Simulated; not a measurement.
# Al2Ru: debugging inputs

Aim, for Al2Ru: alter the input in ways that users do by mistake, and trace each outcome to its cause.

Method: DFT r2SCAN, scalar-relativistic, plane waves, PAW for the base; runs at other levels say so in their headings and inputs.

2 further runs of the same task are left out: 1 that didn't finish, 1 set aside as unsound or not needed. Runs told in other sessions of the task aren't counted.

## 1. Starting point

The structure is tetragonal, space group I4/mmm (No. 139). The conventional cell has a = 3.121 Å, b = 3.121 Å, c = 8.444 Å, α = 90.00°, β = 90.00°, γ = 90.00°. Al (site symmetry 4mm) is surrounded by 5 Ru at 2.58 to 2.88 Å and 5 Al at 2.69 Å. Ru (site symmetry 4/mmm) is surrounded by 10 Al at 2.58 to 2.88 Å.

Structure file:

```cif
data_structure
_symmetry_space_group_name_H-M 'P 1'
_symmetry_Int_Tables_number 1
_cell_length_a 4.7638
_cell_length_b 4.7638
_cell_length_c 4.7638
_cell_angle_alpha 141.758
_cell_angle_beta 141.758
_cell_angle_gamma 55.193
_cell_volume 41.12
loop_
_atom_site_label
_atom_site_type_symbol
_atom_site_fract_x
_atom_site_fract_y
_atom_site_fract_z
_atom_site_occupancy
Al1 Al 0.65920 0.65920 0.00000 1
Al2 Al 0.34080 0.34080 0.00000 1
Ru1 Ru 0.00000 0.00000 0.00000 1
```

The structure comes from the Materials Project (structure only); it is used as listed.

## 2. The base input

File input.yaml:

```yaml
crystal:
  lattice:
    - [-1.56042162, 1.56042162, 4.22180559]
    - [1.56042162, -1.56042162, 4.22180559]
    - [1.56042162, 1.56042162, -4.22180559]
  atoms:
    - { symbol: Al, position: [0.65920219, 0.65920219, 0.0] }
    - { symbol: Al, position: [0.34079781, 0.34079781, 0.0] }
    - { symbol: Ru, position: [0.0, 0.0, 0.0] }
basis:
  ecutwfc: 500
kpoints:
  mp_grid: { grid: [18, 18, 18] }
hamiltonian:
  xc: r2scan
scf:
  occupations: { method: gaussian, width: 0.1 }
output:
  forces: true
  stress: true
  eigenvalues: true
  populations: true
```

It was run beforehand and gave: -2324.5912 eV/atom at zero smearing, pressure 0.12 GPa, largest force 0.018 eV/Å, no gap on the mesh, in 6 SCF cycles and 12 s.

The trials below also drop the population analysis, and some take a cap on SCF cycles, a coarser mesh or a wider smearing so that they end quickly.

## 3. Trial 1: an altered input

input.yaml: that of step 2 with these lines changed.

```diff
@@ -10,3 +10,3 @@
 basis:
-  ecutwfc: 500
+  ecutwfc: 30
 kpoints:
@@ -17,2 +17,3 @@
   occupations: { method: gaussian, width: 0.1 }
+  max_iter: 53
 output:
@@ -21,2 +22 @@
   eigenvalues: true
-  populations: true
```

The run is started by

```bash
$ dft run input.yaml --threads 1 --pin off --max-ram 2560MiB --backend cpu --events-out ev --progress --plain --runs-dir out
```

Log:

```text
Error: inconsistent input (basis.ecutwfc, kpoints, scf.occupations.method): the automatic band count, capped at the 11 plane waves of the smallest per-k basis (k-point 0, counted from 0 among those solved), leaves no empty band above the 11 bands per channel that the deck's 22 electrons occupy, and the occupations search for the Fermi level (a smearing at a finite width, or tetrahedra): a level found among occupied bands alone can fill a metal as an insulator; raise basis.ecutwfc until the smallest per-k basis, which caps the automatic band count, holds at least 12 plane waves (see scf.n_extra_bands in the input reference)
```

Wall time 0.1 s (1 thread of AMD EPYC 9R45 (Zen 5), shared host); peak memory 0.1 GiB.

**Diagnosis.** The input was turned down. The fault is a cutoff meant in rydberg typed as eV. A bare number is read in eV; 1 Ry is 13.606 eV. The cure is a cutoff in eV, here the recommended one.

## 4. Trial 2

input.yaml: that of step 2 with these lines changed.

```diff
@@ -17,2 +17,3 @@
   occupations: { method: gaussian, width: 0.1 }
+  n_extra_bands: 0
 output:
@@ -21,2 +22 @@
   eigenvalues: true
-  populations: true
```

The run is started by

```bash
$ dft run input.yaml --threads 1 --pin off --max-ram 2560MiB --backend cpu --events-out ev --progress --plain --runs-dir out
```

Log:

```text
Error: inconsistent input (scf.n_extra_bands, scf.occupations.method): n_bands = 11 leaves no empty band above the 11 bands per channel that the deck's 22 electrons occupy, and the occupations search for the Fermi level (a smearing at a finite width, or tetrahedra): a level found among occupied bands alone can fill a metal as an insulator; raise scf.n_extra_bands until at least 12 bands are solved (omitted, it auto-derives to 15) (see scf.n_extra_bands in the input reference)
```

Run time: 0.1 s. Hardware: 1 thread of AMD EPYC 9R45 (Zen 5), shared host; peak memory 0.1 GiB.

**Diagnosis.** The program refused the input before any cycle. The fault is no empty bands beside a smearing. A smearing spreads electrons over states above the Fermi level, and these must be among the bands solved. The cure is more bands, as the default count gives.

## 5. Trial 3: an altered input

input.yaml: that of step 2 with these lines changed.

```diff
@@ -15,2 +15,3 @@
   xc: r2scan
+  hubbard: { sites: [{ species: Al, l: f, u_eff: 4.0 }] }
 scf:
@@ -21,2 +22 @@
   eigenvalues: true
-  populations: true
```

The run is started by

```bash
$ dft run input.yaml --threads 1 --pin off --max-ram 2560MiB --backend cpu --events-out ev --progress --plain --runs-dir out
```

Log:

```text
Error: inconsistent input (hamiltonian.hubbard.sites[].l, hamiltonian.hubbard.sites[].shell): the file of Al doesn't list 4f, and it can't be added: PBE doesn't bind the shell 4f of the free atom, whose level lies at +1.02 eV. Type an atom or ion with it (hamiltonian.pseudopotentials.projection_atoms), take another file or name another shell
```

Run time: 0.11 s. Hardware: 1 thread of AMD EPYC 9R45 (Zen 5), shared host; peak memory 0.098 GiB.

Cause: The input was turned down. The fault is a Hubbard U on a shell that the atom lacks. The term needs an orbital to project on. The cure is the entry removed.

## 6. Outcome

| quantity | value |
| --- | --- |
| trial 1 | a cutoff meant in rydberg typed as eV: refused |
| trial 2 | no empty bands beside a smearing: refused |
| trial 3 | a Hubbard U on a shell that the atom lacks: refused |

**Reading.** Of the 3 altered inputs in this session: 3 refused.
